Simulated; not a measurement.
# ScF3: freezing in a mode

The task, for ScF3: freeze in mode 6 at growing amplitude.

Program: an electronic-structure code. Level of theory: DFT PBEsol, scalar-relativistic, plane waves, PAW. These are calculated values, not measurements.

4 further runs of the same task are left out: 1 that didn't finish, 3 set aside as unsound or not needed.

### Step 1. Starting point

Symmetry: Pm-3m, No. 221, cubic system. Conventional cell: a = 4.020 Å, b = 4.020 Å, c = 4.020 Å, α = 90.00°, β = 90.00°, γ = 90.00°. Around Sc (site symmetry m-3m) lie 6 F at 2.01 Å. Around F (site symmetry 4/mmm) lie 2 Sc at 2.01 Å.

Coordinates:

```cif
data_structure
_symmetry_space_group_name_H-M 'P 1'
_symmetry_Int_Tables_number 1
_cell_length_a 4.0202
_cell_length_b 4.0202
_cell_length_c 8.0404
_cell_angle_alpha 89.974
_cell_angle_beta 89.974
_cell_angle_gamma 89.974
_cell_volume 129.95
loop_
_atom_site_label
_atom_site_type_symbol
_atom_site_fract_x
_atom_site_fract_y
_atom_site_fract_z
_atom_site_occupancy
Sc1 Sc 0.00000 0.00000 0.00000 1
Sc2 Sc 0.00000 0.00000 0.50000 1
F1 F 0.50000 0.00017 0.49992 1
F2 F 0.50000 0.00017 0.99992 1
F3 F 0.99983 0.50000 0.00008 1
F4 F 0.99983 0.50000 0.50008 1
F5 F 0.00017 0.99983 0.25000 1
F6 F 0.00017 0.99983 0.75000 1
```

It is built from the cell relaxed beforehand with the same method (16.24 Å³/atom).

### Step 2. Zero of energy

The cell is repeated 2 times, 8 atoms in all. The reference gives a free energy of -9040.3881 eV, pressure 0.01 GPa, largest force 0.001 eV/Å and gap on the mesh 6.26 eV. It was computed beforehand with the settings of the runs below.

### Step 3. Setting up freezing in a mode

Mode 6 of the phonon run on this cell, counted from the lowest, is frozen in: each atom moves by x times its row below, so x is the largest displacement.

```
atom      ux      uy      uz
 Sc1   0.000  -0.001   0.000
 Sc2   0.000  -0.001   0.000
  F3   0.113  -0.065  -0.093
  F4   0.113  -0.065  -0.093
  F5  -0.697  -0.402  -0.569
  F6  -0.697  -0.402  -0.569
  F7   0.583   0.469   0.664
  F8   0.583   0.469   0.664
```

### Step 4. At x = -0.300 Å

The input, input.yaml:

```yaml
crystal:
  lattice:
    - [2.842074722, 1.6408726058, 2.322131148]
    - [-2.842074722, 1.6408726058, 2.322131148]
    - [0.0, -6.5634904232, 4.644262296]
  atoms:
    - { symbol: Sc, position: [2.61297e-05, 3.88376e-05, -8.5279e-06] }
    - { symbol: Sc, position: [2.61297e-05, 3.88376e-05, 0.4999914721] }
    - { symbol: F, position: [0.5000108577, 0.0121558481, 0.4999432127] }
    - { symbol: F, position: [0.5000108577, 0.0121558481, 0.9999432127] }
    - { symbol: F, position: [1.0733887007, 0.5000159339, 8.37875e-05] }
    - { symbol: F, position: [1.0733887007, 0.5000159339, 0.5000837875] }
    - { symbol: F, position: [-0.073461389, 0.9877363166, 0.2499931794] }
    - { symbol: F, position: [-0.073461389, 0.9877363166, 0.7499931794] }
basis:
  ecutwfc: 420
kpoints:
  mp_grid: { grid: [6, 6, 4] }
hamiltonian:
  xc: pbesol
scf:
  occupations: { method: gaussian, width: 0.05 }
output:
  forces: true
  stress: true
  eigenvalues: true
```

Run with:

```sh
> dft run input.yaml --threads 2 --pin off --max-ram 5120MiB --backend cpu --events-out ev --progress --plain --runs-dir out
```

What it wrote, shortened:

```text
Warning: RAYON_NUM_THREADS=2 ignored (pool sized by the plan → 2); use --threads N
[...]
Pseudopotentials: kind: paw
Pseudopotential: Sc, paw, valence charge 11, recommended cutoff 420 eV (normal), Sc.paw
Pseudopotential: F, paw, valence charge 7, recommended cutoff 420 eV (normal), F.paw
Functional definition: PBEsol
[...]
Crystal: 8 atoms, lattice volume = 129.951 Å³
Basis set: ecut = 420 eV, 2547 PW (Γ), exchange–correlation on 54×54×108 points (8 copies of the dense FFT grid, shifted against one another)
Bands: 40, of which v1, the nominal top of the filled ones, is band 32 counted from 1 (31 counted from 0)
Symmetry: 2 space group operations
Space group: P1 (ITA 1), of the structure as read, at distance tolerance 5.1e-5 Å
[...]
E sigma→0 (E₀):  -9040.141047 eV
Fermi energy:    2.836738 eV
[...]
--- Forces (eV/Å), atoms counted from 1 ---
  atom   1  Sc     0.01034014    -0.00905585    -0.01298669
  atom   2  Sc     0.01034014    -0.00905585    -0.01298669
  atom   3  F      0.05455700    -0.02753293    -0.03678643
  atom   4  F      0.05455700    -0.02753293    -0.03678643
  atom   5  F     -0.35421245    -0.17533797    -0.25030131
  atom   6  F     -0.35421245    -0.17533797    -0.25030131
  atom   7  F      0.28931553     0.21192785     0.30007547
  atom   8  F      0.28931553     0.21192785     0.30007547
[...]
--- Stress (GPa, compression-positive) ---
       -0.796527       0.465525       0.649071
        0.465525      -1.930431       0.209390
        0.649071       0.209390      -1.813866
  P = ⅓ Tr σ = -1.5136 GPa (-15.136 kbar)
--- Band table (eV; the first three rows and the last of 76) ---
[...]
```

Wall time 8.5 s (2 threads of Intel Xeon 6975P-C (Granite Rapids), shared host); peak memory 0.58 GiB.

### Step 5. Variant: xc_grid 4

input.yaml: that of step 4 with these lines changed.

```diff
@@ -16,2 +16,3 @@
   ecutwfc: 420
+  xc_grid: 4
 kpoints:
@@ -24,3 +25,3 @@
   forces: true
+  eigenvalues: true
   stress: true
-  eigenvalues: true
```

Run with:

```sh
> dft run input.yaml --threads 2 --pin off --max-ram 5120MiB --backend cpu --events-out ev --progress --plain --runs-dir out
```

What it wrote, shortened:

```text
Warning: RAYON_NUM_THREADS=2 ignored (pool sized by the plan → 2); use --threads N
[...]
[... 4 set-up lines as earlier in the session ...]
[...]
Crystal: 8 atoms, lattice volume = 129.951 Å³
[...]
  atom   5  F     -0.35421111    -0.17533860    -0.25030219
  atom   6  F     -0.35421111    -0.17533860    -0.25030219
  atom   7  F      0.28931503     0.21192780     0.30007529
  atom   8  F      0.28931503     0.21192780     0.30007529
[...]
--- Stress (GPa, compression-positive) ---
       -0.796488       0.465528       0.649076
        0.465528      -1.930395       0.209400
        0.649076       0.209400      -1.813823
  P = ⅓ Tr σ = -1.5136 GPa (-15.136 kbar)
--- Band table (eV; the first three rows and the last of 76) ---
[...]
```

Run time: 10 s. Hardware: 2 threads of Intel Xeon 6975P-C (Granite Rapids), shared host; peak memory 0.64 GiB.

```csv
run,ending,energy change,pressure (GPa),gap (eV),force (eV/Å),cycles,time
step 4,converged,0,-1.5,6.10,0.47,7,8.5 s
variant,converged,0.0 meV/atom,-1.5,6.10,0.47,7,10 s
```

Changing the numerical grids hardly moves the energy: 0.0 meV/atom.

### Step 6. Point x = 0.225 Å

The input, input.yaml:

```yaml
crystal:
  lattice:
    - [2.842074722, 1.6408726058, 2.322131148]
    - [-2.842074722, 1.6408726058, 2.322131148]
    - [0.0, -6.5634904232, 4.644262296]
  atoms:
    - { symbol: Sc, position: [-1.95973e-05, -2.91282e-05, 6.3959e-06] }
    - { symbol: Sc, position: [-1.95973e-05, -2.91282e-05, 0.5000063959] }
    - { symbol: F, position: [0.4999918567, -0.0088205784, 0.4998944367] }
    - { symbol: F, position: [0.4999918567, -0.0088205784, 0.9998944367] }
    - { symbol: F, position: [0.9446621668, 0.4999880495, 8.53132e-05] }
    - { symbol: F, position: [0.9446621668, 0.4999880495, 0.5000853132] }
    - { symbol: F, position: [0.0553923495, 1.0089014548, 0.2500051154] }
    - { symbol: F, position: [0.0553923495, 1.0089014548, 0.7500051154] }
basis:
  ecutwfc: 420
kpoints:
  mp_grid: { grid: [6, 6, 4] }
hamiltonian:
  xc: pbesol
scf:
  occupations: { method: gaussian, width: 0.05 }
output:
  forces: true
  stress: true
  eigenvalues: true
  write_density: true
  write_potential: true
  elf: true
  volumetric_format: npy
```

Run with:

```sh
> dft run input.yaml --threads 2 --pin off --max-ram 5120MiB --backend cpu --events-out ev --progress --plain --runs-dir out
```

What it wrote:

```text
Warning: RAYON_NUM_THREADS=2 ignored (pool sized by the plan → 2); use --threads N
Engine: dft, x86_64-unknown-linux-gnu
[... 4 set-up lines as earlier in the session ...]
  exchange = pbesol_x
  correlation = pbesol_c
Crystal: 8 atoms, lattice volume = 129.951 Å³
Basis set: ecut = 420 eV, 2547 PW (Γ), exchange–correlation on 54×54×108 points (8 copies of the dense FFT grid, shifted against one another)
Bands: 40, of which v1, the nominal top of the filled ones, is band 32 counted from 1 (31 counted from 0)
[... 2 set-up lines as earlier in the session ...]
k-points: 76 of 144 (time reversal used)
Non-local potential: Sc, projectors of the file, l = 0: 3, l = 1: 2, l = 2: 3, l = 3: 1
Non-local potential: F, projectors of the file, l = 0: 2, l = 1: 2, l = 2: 1
PAW form: soft (Blöchl's): semilocal exchange-correlation on the pseudo side does not see the compensation charge
PAW frozen core: Sc, regenerated for the run's functional, and the local potential with it (the file was generated under x = pbe(κ = 0.804, μ = 0.2195149727645171), c = pbe(β = 0.06672455060314922))
PAW frozen core: F, regenerated for the run's functional, and the local potential with it (the file was generated under x = pbe(κ = 0.804, μ = 0.2195149727645171), c = pbe(β = 0.06672455060314922))
PAW one-centre angular grid: Sc, 590 points (default); XC on 64 Gauss nodes
PAW one-centre angular grid: F, 110 points (default); XC on 64 Gauss nodes
Initial density: superposition of atomic densities (neutral atoms: chi_scale 0, normalization atom), corrected by the library's trained network
Initial wavefunctions: pseudopotential atomic-orbital guess
Functional: x = pbesol(κ = 0.804, μ = 0.12345679012345678), c = pbesol(β = 0.046)
SCF iter   1: F=—  HF=-9040.291278 eV  |F-HF|=—  |Δ(HF+E_count)|=         —  Δρ=1.25e-2  dr2=1.24e-1  ethr=1.77e-3  ⟨swp⟩=4.8  Hψ=11831  notcnv=0
preconditioner: auto → Resta (q_TF=auto, 2.425 Å⁻¹)  ε∞=3.2  [insulator: Δε(μ)=5.975 eV  Ē_g=16.952 eV  σ=0.050 eV  W_gap=1.00  n_scr=38 (ndim 8)  ℏωp=25.2 eV  f_vac=0.293  D(μ)=0.00/eV (n_scr^D=0)  ε∞_Penn≈3.2]
SCF iter   2: F=—  HF=-9040.258774 eV  |F-HF|=—  |Δ(HF+E_count)|=   3.25e-2  Δρ=3.09e-3  dr2=6.79e-3  ethr=1.94e-4  ⟨swp⟩=2.1  Hψ=5669  notcnv=0  defer=140
SCF iter   3: F=—  HF=-9040.257068 eV  |F-HF|=—  |Δ(HF+E_count)|=   1.71e-3  Δρ=8.13e-4  dr2=5.35e-4  ethr=1.06e-5  ⟨swp⟩=2.0  Hψ=4736  notcnv=0  defer=140
SCF iter   4: F=—  HF=-9040.257156 eV  |F-HF|=—  |Δ(HF+E_count)|=   8.74e-5  Δρ=1.73e-4  dr2=3.00e-5  ethr=8.36e-7  ⟨swp⟩=2.4  Hψ=4622  notcnv=0  defer=140
SCF iter   5: F=—  HF=-9040.256478 eV  |F-HF|=—  |Δ(HF+E_count)|=   6.78e-4  Δρ=5.18e-5  dr2=2.04e-6  ethr=4.69e-8  ⟨swp⟩=2.0  Hψ=5107  notcnv=0  defer=140
SCF iter   6: F=—  HF=-9040.256478 eV  |F-HF|=—  |Δ(HF+E_count)|=   2.71e-7  Δρ=2.60e-5  dr2=5.83e-7  ethr=3.20e-9  ⟨swp⟩=2.0  Hψ=4708  notcnv=0  defer=140
SCF iter   7: F=-9040.256479 eV  HF=-9040.256479 eV  |F-HF|=5.82e-8  |Δ(HF+E_count)|=   1.63e-7  Δρ=5.05e-6  dr2=6.27e-8  ethr=1.56e-10  ⟨swp⟩=10.0  Hψ=19717  notcnv=0
SCF 1 converged in 7 iterations: F = -9040.256479 eV  dr2 = 6.27e-8
SCF converged after 7 iterations
Free energy (F): -9040.256479 eV
Harris-Foulkes:  -9040.256479 eV  (|F-HF|=5.82e-8)
Internal energy: -9040.256479 eV  (E = F + TS)
E sigma→0 (E₀):  -9040.256479 eV
Fermi energy:    2.818117 eV
--- Per-component energies (eV) ---
  E_band       = -781.414873
  E_kinetic    = 1759.503765
  E_local      = -6712.516875  (includes V_loc(G=0)·N_el)
  E_nonlocal   = 598.327836
  E_hartree    = 2530.517976
  E_xc         = -679.915765
  E_vxc        = -867.291225  (∫ρ·V_xc dr)
  E_paw        = -3022.245056  (= ΣΔE_a)
  E_vpaw       = -620.470064  (= ΣTr[D̂ρ^β])
  E_aug_tail   = 0.012198  (compensation charges beyond the density's cutoff)
  E_ewald      = -3514.453264
  E_core_change = 0.512706  (= ΣΔE_core)
  E_smearing   = -0.000000  (= −TS)
  E_closure    = -0.000000  (closes the sum)
  Σ components = -9040.256479   (vs F -9040.256479, Δ=0.00e0)
--- Forces (eV/Å), atoms counted from 1 ---
  atom   1  Sc    -0.00437478     0.00357914     0.00592190
  atom   2  Sc    -0.00437478     0.00357914     0.00592190
  atom   3  F     -0.03508117     0.01785683     0.02637854
  atom   4  F     -0.03508117     0.01785683     0.02637854
  atom   5  F      0.23275670     0.12312946     0.17360167
  atom   6  F      0.23275670     0.12312946     0.17360167
  atom   7  F     -0.19330124    -0.14456604    -0.20590265
  atom   8  F     -0.19330124    -0.14456604    -0.20590265
  max |Σ_I F_I| component: 1.22e-6 eV/Å
--- Stress (GPa, compression-positive) ---
       -0.469283       0.294477       0.422110
        0.294477      -1.145725       0.148820
        0.422110       0.148820      -1.059717
  P = ⅓ Tr σ = -0.8916 GPa (-8.916 kbar)
--- Band table (eV; the first three rows and the last of 76) ---
  k-point 0: bands = ["-46.1220", "-46.1176", "-25.2714", "-24.8994", "-24.8911", "-24.8792", "-24.8787", "-24.8750", "-20.2360", "-20.1393", "-19.9252", "-19.9186", "-19.9153", "-19.2290", "-3.2566", "-2.1008", "-2.0969", "-2.0344", "-1.9342", "-1.8222", "-1.5677", "-1.4910", "-1.4040", "-0.9523", "-0.9217", "-0.9125", "-0.8630", "-0.8314", "-0.8172", "-0.8060", "-0.8010", "-0.7947", "5.9012", "6.0907", "6.0911", "6.0959", "6.6398", "6.7214", "7.4950", "7.5563"]
  k-point 1: bands = ["-46.1213", "-46.1182", "-25.2198", "-24.9468", "-24.8937", "-24.8917", "-24.8785", "-24.8756", "-20.2008", "-20.1440", "-19.9199", "-19.9161", "-19.8390", "-19.3377", "-3.0796", "-2.2533", "-2.0842", "-2.0154", "-1.9726", "-1.8842", "-1.4781", "-1.4087", "-1.3209", "-1.1034", "-0.9909", "-0.9509", "-0.8653", "-0.8650", "-0.8173", "-0.8090", "-0.7868", "-0.7693", "5.9896", "6.0882", "6.1116", "6.1362", "6.5280", "6.6081", "7.5705", "7.6093"]
  k-point 2: bands = ["-46.1198", "-46.1198", "-25.0885", "-25.0885", "-24.8931", "-24.8931", "-24.8771", "-24.8771", "-20.1609", "-20.1609", "-19.9180", "-19.9180", "-19.5969", "-19.5969", "-2.6564", "-2.6564", "-2.0380", "-2.0380", "-1.9648", "-1.9648", "-1.3137", "-1.3137", "-1.1948", "-1.1948", "-1.1387", "-1.1387", "-0.8686", "-0.8686", "-0.8131", "-0.8131", "-0.7643", "-0.7643", "6.0649", "6.0649", "6.2920", "6.2920", "6.3404", "6.3404", "7.5995", "7.5995"]
  k-point 75: bands = ["-46.1109", "-46.1109", "-25.3050", "-25.3050", "-25.2644", "-25.2644", "-25.0750", "-25.0750", "-19.6057", "-19.6057", "-19.2229", "-19.2229", "-19.1823", "-19.1823", "-3.4142", "-3.4142", "-3.1860", "-3.1860", "-2.6707", "-2.6707", "-2.5520", "-2.5520", "-2.0947", "-2.0947", "-1.9544", "-1.9544", "-0.6047", "-0.6047", "-0.5494", "-0.5494", "-0.2664", "-0.2664", "7.0582", "7.0582", "7.0891", "7.0891", "7.3557", "7.3557", "9.1782", "9.1782"]
```

It took 11 s on 2 threads of Intel Xeon 6975P-C (Granite Rapids), shared host; peak memory 0.59 GiB.

Density in a lattice plane of the grid's cell (edges 4.02 and 8.04 Å, at 0.009 of the third edge), which holds Sc and F.

Ten even steps from ' ' (0.01 e/Å³) to '@' (12.71 e/Å³):
```
==--..    ::==::    ..--
                        
                        
--==..                ..
%%@@--                ::
--==..                ..
                        
                        
==--..    ::==::    ..--
++==..  ..++@@++..  ..==
==--..    ::==::    ..--
                        
                        
--==..                ..
%%@@--                ::
--==..                ..
                        
                        
==--..    ::==::    ..--
++==..  ..++@@++..  ..==
```
Columns run along the first of these edges and rows up along the second, over one cell in 12 and 20 even steps from the bottom left corner. Atoms in the plane (fractional): Sc at (1.00, 0.00), Sc at (1.00, 0.50), F at (0.50, 0.50), F at (0.50, 1.00), F at (0.06, 0.25), F at (0.06, 0.75).

ELF in the same plane.

Values, 12 rows by 6 columns:
```
0.66 0.21 0.45 0.79 0.53 0.26
0.70 0.66 0.04 0.10 0.02 0.27
0.61 0.79 0.37 0.00 0.02 0.66
0.68 0.65 0.04 0.11 0.02 0.26
0.69 0.20 0.45 0.80 0.54 0.25
0.06 0.64 0.75 0.51 0.75 0.65
0.69 0.20 0.45 0.80 0.54 0.25
0.68 0.65 0.04 0.11 0.02 0.26
0.61 0.79 0.37 0.00 0.02 0.66
0.70 0.66 0.04 0.10 0.02 0.27
0.66 0.21 0.45 0.79 0.53 0.26
0.03 0.65 0.75 0.47 0.75 0.65
```
Columns run along the first of these edges and rows up along the second, over one cell in 6 and 12 even steps from the bottom left corner. Atoms in the plane (fractional): Sc at (1.00, 0.00), Sc at (1.00, 0.50), F at (0.50, 0.50), F at (0.50, 1.00), F at (0.06, 0.25), F at (0.06, 0.75).

Both are smooth fields of the valence electrons: close to the nuclei they are not physical.

The highest ELF values outside the cores: 0.82 in the shell around F, 0.6 Å from F.

### Step 7. Changing settings: hubbard.sites [{species: Sc, l: d, u_eff: 3.0}], hubbard.double_counting amf, occupations.method tetrahedron, width left out

input.yaml: that of step 6 with these lines changed.

```diff
@@ -20,11 +20,8 @@
   xc: pbesol
+  hubbard: { sites: [{ species: Sc, l: d, u_eff: 3.0 }], double_counting: amf }
 scf:
-  occupations: { method: gaussian, width: 0.05 }
+  occupations: { method: tetrahedron }
 output:
   forces: true
+  eigenvalues: true
   stress: true
-  eigenvalues: true
-  write_density: true
-  write_potential: true
-  elf: true
-  volumetric_format: npy
```

Run with:

```sh
> dft run input.yaml --threads 2 --pin off --max-ram 5120MiB --backend cpu --events-out ev --progress --plain --runs-dir out
```

What it wrote, shortened:

```text
Warning: output.forces, output.stress, relax.cell or npt_langevin: where a Kohn–Sham band that disperses or a degenerate level is filled in part under the method tetrahedron, the forces or the stress that this run publishes need not agree with its energy (scf.occupations.method in the [...]
Warning: RAYON_NUM_THREADS=2 ignored (pool sized by the plan → 2); use --threads N
[...]
  atom   3  F     -0.03557603     0.01813278     0.02679900
  atom   4  F     -0.03557603     0.01813278     0.02679900
  atom   5  F      0.23524351     0.12464255     0.17571124
  atom   6  F      0.23524351     0.12464255     0.17571124
  atom   7  F     -0.19535413    -0.14631443    -0.20838237
  atom   8  F     -0.19535413    -0.14631443    -0.20838237
[...]
--- Stress (GPa, compression-positive) ---
       -0.524000       0.284770       0.408348
        0.284770      -1.187429       0.140832
        0.408348       0.140832      -1.106976
  P = ⅓ Tr σ = -0.9395 GPa (-9.395 kbar)
--- Band table (eV; the first three rows and the last of 76) ---
[...]
Occupation matrices written to <dir>
```

It took 16 s on 2 threads of Intel Xeon 6975P-C (Granite Rapids), shared host; peak memory 0.76 GiB.

```csv
run,ending,energy change,pressure (GPa),gap (eV),force (eV/Å),cycles,time
step 6,converged,0,-0.9,6.17,0.32,7,11 s
variant,converged,-5.3 meV/atom (σ→0) (U changed: no physical gain or loss),-0.9,6.27,0.32,10,16 s
```

Changing the Hubbard U and smearing moves the energy by -5.3 meV/atom (σ→0 values), and the gap on the mesh goes from 6.17 to 6.27 eV. The U term adds an energy of its own, so the shift says nothing about which run is better.

### Step 8. x = -0.150 Å

The input, input.yaml:

```yaml
crystal:
  lattice:
    - [2.842074722, 1.6408726058, 2.322131148]
    - [-2.842074722, 1.6408726058, 2.322131148]
    - [0.0, -6.5634904232, 4.644262296]
  atoms:
    - { symbol: Sc, position: [1.30648e-05, 1.94188e-05, -4.264e-06] }
    - { symbol: Sc, position: [1.30648e-05, 1.94188e-05, 0.499995736] }
    - { symbol: F, position: [0.5000054289, 0.0061625834, 0.4999292767] }
    - { symbol: F, position: [0.5000054289, 0.0061625834, 0.9999292767] }
    - { symbol: F, position: [1.036609691, 0.500007967, 8.42234e-05] }
    - { symbol: F, position: [1.036609691, 0.500007967, 0.5000842234] }
    - { symbol: F, position: [-0.0366460352, 0.9937834989, 0.2499965897] }
    - { symbol: F, position: [-0.0366460352, 0.9937834989, 0.7499965897] }
basis:
  ecutwfc: 420
kpoints:
  mp_grid: { grid: [6, 6, 4] }
hamiltonian:
  xc: pbesol
scf:
  occupations: { method: gaussian, width: 0.05 }
output:
  forces: true
  stress: true
  eigenvalues: true
```

Run with:

```sh
> dft run input.yaml --threads 2 --pin off --max-ram 5120MiB --backend cpu --events-out ev --progress --plain --runs-dir out
```

What it wrote, shortened:

```text
Warning: RAYON_NUM_THREADS=2 ignored (pool sized by the plan → 2); use --threads N
[...]
[... 4 set-up lines as earlier in the session ...]
[...]
Crystal: 8 atoms, lattice volume = 129.951 Å³
[...]
  atom   5  F     -0.13655839    -0.07455670    -0.10732549
  atom   6  F     -0.13655839    -0.07455670    -0.10732549
  atom   7  F      0.11289710     0.08891284     0.12625752
  atom   8  F      0.11289710     0.08891284     0.12625752
[...]
--- Stress (GPa, compression-positive) ---
       -0.195474       0.143488       0.198419
        0.143488      -0.510494       0.073213
        0.198419       0.073213      -0.487332
  P = ⅓ Tr σ = -0.3978 GPa (-3.978 kbar)
--- Band table (eV; the first three rows and the last of 76) ---
[...]
```

Run time: 9.4 s. Hardware: 2 threads of Intel Xeon 6975P-C (Granite Rapids), shared host; peak memory 0.59 GiB.

### Step 9. At x = 0.075 Å

The input, input.yaml:

```yaml
crystal:
  lattice:
    - [2.842074722, 1.6408726058, 2.322131148]
    - [-2.842074722, 1.6408726058, 2.322131148]
    - [0.0, -6.5634904232, 4.644262296]
  atoms:
    - { symbol: Sc, position: [-6.5324e-06, -9.7094e-06, 2.132e-06] }
    - { symbol: Sc, position: [-6.5324e-06, -9.7094e-06, 0.500002132] }
    - { symbol: F, position: [0.4999972856, -0.0028273137, 0.4999083727] }
    - { symbol: F, position: [0.4999972856, -0.0028273137, 0.9999083727] }
    - { symbol: F, position: [0.9814411765, 0.4999960165, 8.48773e-05] }
    - { symbol: F, position: [0.9814411765, 0.4999960165, 0.5000848773] }
    - { symbol: F, position: [0.0185769956, 1.0028542725, 0.2500017051] }
    - { symbol: F, position: [0.0185769956, 1.0028542725, 0.7500017051] }
basis:
  ecutwfc: 420
kpoints:
  mp_grid: { grid: [6, 6, 4] }
hamiltonian:
  xc: pbesol
scf:
  occupations: { method: gaussian, width: 0.05 }
output:
  forces: true
  stress: true
  eigenvalues: true
```

Run with:

```sh
> dft run input.yaml --threads 2 --pin off --max-ram 5120MiB --backend cpu --events-out ev --progress --plain --runs-dir out
```

What it wrote, shortened:

```text
[...]
SCF converged after 8 iterations
Free energy (F): -9040.374533 eV
[...]
E sigma→0 (E₀):  -9040.374533 eV
Fermi energy:    2.795618 eV
[...]
--- Forces (eV/Å), atoms counted from 1 ---
  atom   1  Sc    -0.00010515     0.00007734     0.00041192
  atom   2  Sc    -0.00010515     0.00007734     0.00041192
  atom   3  F     -0.00970532     0.00499337     0.00829951
  atom   4  F     -0.00970532     0.00499337     0.00829951
  atom   5  F      0.06373048     0.03700816     0.05123146
  atom   6  F      0.06373048     0.03700816     0.05123146
  atom   7  F     -0.05391993    -0.04207900    -0.05994292
  atom   8  F     -0.05391993    -0.04207900    -0.05994292
[...]
--- Stress (GPa, compression-positive) ---
       -0.037901       0.037305       0.054762
        0.037305      -0.118133       0.020570
        0.054762       0.020570      -0.126824
  P = ⅓ Tr σ = -0.0943 GPa (-0.943 kbar)
--- Band table (eV; the first three rows and the last of 76) ---
[...]
```

Wall time 9.7 s (2 threads of Intel Xeon 6975P-C (Granite Rapids), shared host); peak memory 0.59 GiB.

(Part 1 of 2 ends here.)
